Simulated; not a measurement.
**GaH3 (triplet): correlated methods under varied settings at distance Ga1–H3 = 2.142 Å**

Aim: run GaH3 (triplet) at one geometry under a spread of methods and options, and see what each costs and gives.

The runs use an electronic-structure code, Gaussian basis; the settings change from run to run.

21 further runs of the same task are left out: 16 that didn't finish, 5 set aside as unsound or not needed.

## 1. What is computed

The geometry derives from a PBE0/def2-TZVP stationary point (not a proven minimum). One bond is set to the value named and the two fragments are kept rigid. No spin-orbit coupling is included. The filled d shell of Ga may be among the frozen orbitals whatever the setting's name suggests; the logs give the count.

4 atoms, charge 0, spin multiplicity 3.

Atoms are counted from 1 here; the program's logs count them from 0.

Bond lengths: Ga1–H2 1.585 Å, Ga1–H4 1.955 Å. Angles: H2–Ga1–H4 100.5°.

## 2. NEVPT2(4,3)/STO-3G

File in.yaml:

```yaml
crystal:
  periodic: [false, false, false]
  atoms:
    - {symbol: Ga, position_ang: [-0.000536, 0.028054, -0.048202]}
    - {symbol: H, position_ang: [-0.000536, -1.477271, -0.543980]}
    - {symbol: H, position_ang: [0.443550, -0.243473, 2.029592]}
    - {symbol: H, position_ang: [-0.405954, -0.219830, 1.848674]}
basis:
  gaussian: {orbitals: STO-3G}
magnetization: {spin_polarized: false, initial_magnetization: 2}
correlation: {method: sc_nevpt2, electrons: all, active_space: {window: {electrons: 4, orbitals: 3}}}
```

On the command line:

```sh
dft run in.yaml --threads 1 --pin off --events-out ev --progress --plain --max-ram 2393MiB
```

The program printed:

```text
Functional definition: HF
  name "HF"
  cite "Fock, Z. Phys. 61, 126 (1930) doi:10.1007/BF01340294"
  parent pbe
  exchange = exact_x
  correlation = 0
209 factors; integrals over basis functions are off by at most 7.9e-5 eV
mean field evaluation 1: about -51769.0585 eV, gradient 1.2e1 eV
mean field evaluation 2: about -51769.0620 eV, gradient 1.2e1 eV
mean field evaluation 4: about -51770.4063 eV, gradient 8.7e0 eV
mean field evaluation 8: about -51765.4213 eV, gradient 1.4e1 eV
mean field evaluation 16: about -51772.2648 eV, gradient 7.0e-2 eV
mean field evaluation 32: about -51772.2717 eV, gradient 5.3e-2 eV
mean field evaluation 64: about -51772.0582 eV, gradient 7.1e-1 eV
mean field evaluation 96: about -51769.9857 eV, gradient 2.4e0 eV
mean field evaluation 128: about -51772.2718 eV, gradient 3.4e-2 eV
mean field -51772.27197791 eV, -1902.5959026820 hartree, gradient 1.1e-6 eV, S^2 2.000000; 12 other end points of the search recorded, 0 dependent functions left out
reference -51772.27197791 eV, -1902.5959026820 hartree; 18, 16 occupied and 3, 5 virtual orbitals, 209 factors
state -51772.27197791 eV, -1902.5959026820 hartree
state -51772.27197791 eV, -1902.5959026820 hartree; corrected -51773.25603583 eV, -1902.6320661434 hartree
WARN: 1 active orbitals are nearly empty or full. The corrections depend on them more than the energy does, and are more stable in an active space without them
Total energy: -51773.25603583 eV, -1902.6320661434 hartree
```

Wall time 0.9 s (1 thread of Arm Neoverse V1, shared host).

From the report: 9 determinants; active occupations 2.00, 1.00, 1.00. 

## 3. BCCD(T)/cc-pVDZ

Edit in.yaml of step 2 so:

```diff
@@ -8,4 +8,6 @@
 basis:
-  gaussian: {orbitals: STO-3G}
+  gaussian: {orbitals: cc-pVDZ}
 magnetization: {spin_polarized: false, initial_magnetization: 2}
-correlation: {method: sc_nevpt2, electrons: all, active_space: {window: {electrons: 4, orbitals: 3}}}
+hamiltonian: {xc: {name: PBE0}}
+correlation: {method: bccd_t, electrons: valence}
+accuracy: high
```

Same command.

The program printed:

```text
Functional definition: PBE0
  name "PBE0"
  cite "Adamo & Barone, J. Chem. Phys. 110, 6158 (1999) doi:10.1063/1.478522"
  cite "Perdew, Burke & Ernzerhof, Phys. Rev. Lett. 77, 3865 (1996) doi:10.1103/PhysRevLett.77.3865"
  parent pbe
  parameter a = 0.25
  parameter kappa = 0.804
  parameter beta = 0.06672455060314922
  exchange = (1 - a)*pbe_x(kappa = kappa, mu = beta*pi^2/3) + a*exact_x
  correlation = pbe_c(beta = beta)
880 factors; integrals over basis functions are off by at most 4.4e-9 eV
mean field evaluation 1: about -52414.8311 eV, gradient 7.7e0 eV
mean field evaluation 2: about -52414.8671 eV, gradient 7.6e0 eV
mean field evaluation 4: about -52415.2333 eV, gradient 7.0e-1 eV
mean field evaluation 8: about -52415.2384 eV, gradient 9.0e-2 eV
mean field evaluation 16: about -52415.2385 eV, gradient 2.2e-5 eV
mean field -52415.23848685 eV, -1926.2244860670 hartree, gradient 1.9e-8 eV, S^2 2.000000; 0 other end points of the search recorded, 0 dependent functions left out
mean field evaluation 32: about -52377.4703 eV, gradient 1.1e-1 eV
9 core orbitals not correlated: weight in the atoms' cores, before any rotation towards them, 1.000 or more for the frozen orbitals, at most 0.000 for the correlated occupied ones
reference -52377.02837089 eV, -1924.8202902053 hartree; 9, 7 occupied and 24, 26 virtual orbitals, 880 factors
second order -2.60296202 eV of doubles, -0.31457391 eV of singles
cycle   1  -3.20683203 eV  change   -3.0e-1 eV  update   5.7e-2
cycle   2  -3.35432017 eV  change   -1.5e-1 eV  update   1.8e-2
cycle   3  -3.38363730 eV  change   -2.9e-2 eV  update   7.1e-3
cycle   4  -3.38521509 eV  change   -1.6e-3 eV  update   2.5e-3
cycle   5  -3.38481790 eV  change    4.0e-4 eV  update   1.0e-3
cycle   6  -3.38456393 eV  change    2.5e-4 eV  update   5.2e-4
cycle   7  -3.38463261 eV  change   -6.9e-5 eV  update   2.8e-4
cycle   8  -3.38464084 eV  change   -8.2e-6 eV  update   1.1e-4
cycle   9  -3.38461469 eV  change    2.6e-5 eV  update   3.8e-5
cycle  10  -3.38461845 eV  change   -3.8e-6 eV  update   1.6e-5
cycle  11  -3.38462267 eV  change   -4.2e-6 eV  update   7.0e-6
cycle  12  -3.38462417 eV  change   -1.5e-6 eV  update   2.5e-6
cycle  13  -3.38462365 eV  change    5.2e-7 eV  update   1.0e-6
cycle  14  -3.38462337 eV  change    2.8e-7 eV  update   4.0e-7
cycle  15  -3.38462344 eV  change   -6.6e-8 eV  update   1.8e-7
cycle  16  -3.38462346 eV  change   -1.9e-8 eV  update   8.0e-8
cycle  17  -3.38462350 eV  change   -4.1e-8 eV  update   4.2e-8
cycle  18  -3.38462351 eV  change   -9.1e-9 eV  update   2.5e-8
cycle  19  -3.38462350 eV  change    4.4e-9 eV  update   1.7e-8
cycle  20  -3.38462343 eV  change    7.5e-8 eV  update   6.0e-8
cycle  21  -3.38462342 eV  change    8.7e-9 eV  update   2.3e-8
cycle  22  -3.38462341 eV  change    3.1e-9 eV  update   9.1e-9
cycle  23  -3.38462342 eV  change   -2.4e-9 eV  update   4.5e-9
cycle  24  -3.38462342 eV  change   8.2e-10 eV  update   2.2e-9
cycle  25  -3.38462342 eV  change   2.0e-10 eV  update   1.2e-9
perturbative correction -0.08451280 eV, -0.0031057882 hartree
Total energy: -52380.49750711 eV, -1924.9477786099 hartree
```

Run time: 8 s. Hardware: 1 thread of Arm Neoverse V1, shared host.

From the report: correlation -3.4691 eV; largest double amplitude 0.04.

## 4. CASSCF(4,8)/def2-SVP

Edit in.yaml of step 3 so:

```diff
@@ -8,6 +8,4 @@
 basis:
-  gaussian: {orbitals: cc-pVDZ}
+  gaussian: {orbitals: def2-SVP, point_charges: [{charge: 1.00, position_ang: [4.770, -0.374, -0.196]}]}
 magnetization: {spin_polarized: false, initial_magnetization: 2}
-hamiltonian: {xc: {name: PBE0}}
-correlation: {method: bccd_t, electrons: valence}
-accuracy: high
+correlation: {active_space: {window: {electrons: 4, orbitals: 8}, states: [{multiplicity: 3, weights: [0.5, 1, 1]}, {multiplicity: 5, weights: [1]}]}}
```

The command is unchanged.

The program printed:

```text
Functional definition: HF
  name "HF"
  cite "Fock, Z. Phys. 61, 126 (1930) doi:10.1007/BF01340294"
  parent pbe
  exchange = exact_x
  correlation = 0
785 factors; integrals over basis functions are off by at most 1.6e-7 eV
mean field evaluation 1: about -52370.8968 eV, gradient 8.2e0 eV
mean field evaluation 2: about -52370.9086 eV, gradient 8.2e0 eV
mean field evaluation 4: about -52371.7012 eV, gradient 2.1e0 eV
mean field evaluation 8: about -52371.7504 eV, gradient 1.1e-1 eV
mean field -52371.75057611 eV, -1924.6263348244 hartree, gradient 3.0e-6 eV, S^2 2.000000; 0 other end points of the search recorded, 0 dependent functions left out
reference -52371.75057611 eV, -1924.6263348244 hartree; 18, 16 occupied and 29, 31 virtual orbitals, 785 factors
state -52372.43376594 eV, -1924.6514415876 hartree
state -52370.02624519 eV, -1924.5629668321 hartree
state -52367.86591080 eV, -1924.4835760075 hartree
state -52365.43703119 eV, -1924.3943163283 hartree
Total energy: -52368.44173433 eV, -1924.5047371319 hartree
```

Run time: 7.5 s. Hardware: 1 thread of Arm Neoverse V1, shared host.

From the report: 784 determinants; active occupations (of the averaged states) 1.66, 0.94, 0.63, 0.50, 0.23, 0.02, 0.01, 0.00.

## 5. MP2 on ROHF/def2-SVP

File in.yaml:

```yaml
crystal:
  periodic: [false, false, false]
  atoms:
    - {symbol: Ga, position_ang: [-0.000536, 0.028054, -0.048202]}
    - {symbol: H, position_ang: [-0.000536, -1.477271, -0.543980]}
    - {symbol: H, position_ang: [0.443550, -0.243473, 2.029592]}
    - {symbol: H, position_ang: [-0.405954, -0.219830, 1.848674]}
basis:
  gaussian: {orbitals: def2-SVP}
magnetization: {spin_polarized: false, initial_magnetization: 2}
correlation: {method: mp2, electrons: outside_noble_gas}
```

The command is unchanged.

The program printed:

```text
Functional definition: HF
  name "HF"
  cite "Fock, Z. Phys. 61, 126 (1930) doi:10.1007/BF01340294"
  parent pbe
  exchange = exact_x
  correlation = 0
478 factors; integrals over basis functions are off by at most 8.6e-4 eV
mean field evaluation 1: about -52370.6790 eV, gradient 8.1e0 eV
mean field evaluation 2: about -52370.6800 eV, gradient 8.1e0 eV
mean field evaluation 4: about -52371.4832 eV, gradient 2.1e0 eV
mean field evaluation 8: about -52371.5349 eV, gradient 6.7e-4 eV
mean field -52371.53486802 eV, -1924.6184076985 hartree, gradient 1.4e-6 eV, S^2 2.000000; 0 other end points of the search recorded, 0 dependent functions left out
mean field evaluation 16: about -52371.5667 eV, gradient 6.9e-1 eV
14 core orbitals not correlated: weight in the atoms' cores, before any rotation towards them, 0.999 or more for the frozen orbitals, at most 0.001 for the correlated occupied ones
reference -52371.53486802 eV, -1924.6184076985 hartree; 4, 2 occupied and 29, 31 virtual orbitals, 478 factors
second order -1.85161415 eV of doubles, -0.02113535 eV of singles
Total energy: -52373.40761753 eV, -1924.6872299734 hartree
```

Run time: 0.63 s. Hardware: 1 thread of Arm Neoverse V1, shared host.

## 6. MP2 on UHF/cc-pVDZ

Edit in.yaml of step 5 so:

```diff
@@ -8,4 +8,4 @@
 basis:
-  gaussian: {orbitals: def2-SVP}
-magnetization: {spin_polarized: false, initial_magnetization: 2}
+  gaussian: {orbitals: cc-pVDZ, point_charges: [{charge: -0.50, position_ang: [3.050, 0.949, -0.992]}]}
+magnetization: {spin_polarized: true, initial_magnetization: 2}
 correlation: {method: mp2, electrons: outside_noble_gas}
```

The command is unchanged.

The program printed:

```text
Functional definition: HF
  name "HF"
  cite "Fock, Z. Phys. 61, 126 (1930) doi:10.1007/BF01340294"
  parent pbe
  exchange = exact_x
  correlation = 0
452 factors; integrals over basis functions are off by at most 1.1e-3 eV
mean field evaluation 1: about -52376.4397 eV, gradient 6.8e0 eV
mean field evaluation 2: about -52376.4431 eV, gradient 6.8e0 eV
mean field evaluation 4: about -52377.3602 eV, gradient 1.1e0 eV
mean field evaluation 8: about -52377.4177 eV, gradient 3.6e-3 eV
mean field -52377.41762939 eV, -1924.8345951913 hartree, gradient 6.3e-6 eV, S^2 2.006622; 0 other end points of the search recorded, 0 dependent functions left out
14 core orbitals not correlated: weight in the atoms' cores, before any rotation towards them, 0.999 or more for the frozen orbitals, at most 0.001 for the correlated occupied ones
reference -52377.41762939 eV, -1924.8345951913 hartree; 4, 2 occupied and 24, 26 virtual orbitals, 452 factors
second order -1.84858026 eV of doubles, -0.00000000 eV of singles
Total energy: -52379.26620965 eV, -1924.9025292628 hartree
```

Wall time 0.45 s (1 thread of Arm Neoverse V1, shared host).

From the report: ⟨S²⟩ of the determinant 2.007 (pure triplet: 2.00).

(Continued in part 2 of 2.)
